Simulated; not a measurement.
**Sn⁴⁺ in [Kr] 4d10: an all-electron calculation**

Wanted: eigenvalues, radial structure and energy terms of the tin ion Sn4+.

Method: Dirac Kohn-Sham, XLYP, spin-unpolarised, spherical densities, finite nucleus. Code: a radial shooting solver on a logarithmic mesh, Libxc functionals.

### 1 What is computed

| Property | Result |
| --- | --- |
| element | tin (Z = 50) |
| charge | +4 |
| electrons | 46 |
| configuration | [Kr] 4d10 |
| nuclear rms radius | 4.6519 fm |

The outer shells:

Sn⁴⁺
```
[Kr] core
4d [↑↓][↑↓][↑↓][↑↓][↑↓]
```

### 2 Self-consistent calculation

Input:

```text
Z 50
configuration [Kr] 4d10 5s0 5p0
relativity Dirac
functional xlyp
spin unpolarised
j_filling energy
nucleus finite rms 4.6519 fm
c 137.035999084
```

Q: Predict the outcome of this run.

As calculated:

```
                        quantity                   value
                    total energy     -6176.58558 hartree
exchange-correlation share of it                  2.68 %
                            −T/E                  1.0530
          highest occupied level       4d5/2, -67.112 eV
    most extended occupied level  4d5/2, <r> = 1.08 bohr
 radius at density 0.001 e/bohr³               2.79 bohr
    maxima of the radial density                       4
         ionisation energy, NIST         77.03 (exp.) eV
```

**Reading.** The radial density shows 4 maxima for 4 occupied principal shells. Relativity lifts −T/E to 1.053. The top level binds by 67.112 eV, 87 % of the NIST ionisation energy of 77.03 eV; the potential of a semilocal functional falls off too fast, so its top eigenvalue is too shallow. 

**Sources of the measured values.**

From NIST: ionisation energy of Sn⁴⁺ 77.03 ± 0.04 eV.

Run time: the run behind this took 0.13 s of wall time on one thread (processor not recorded).
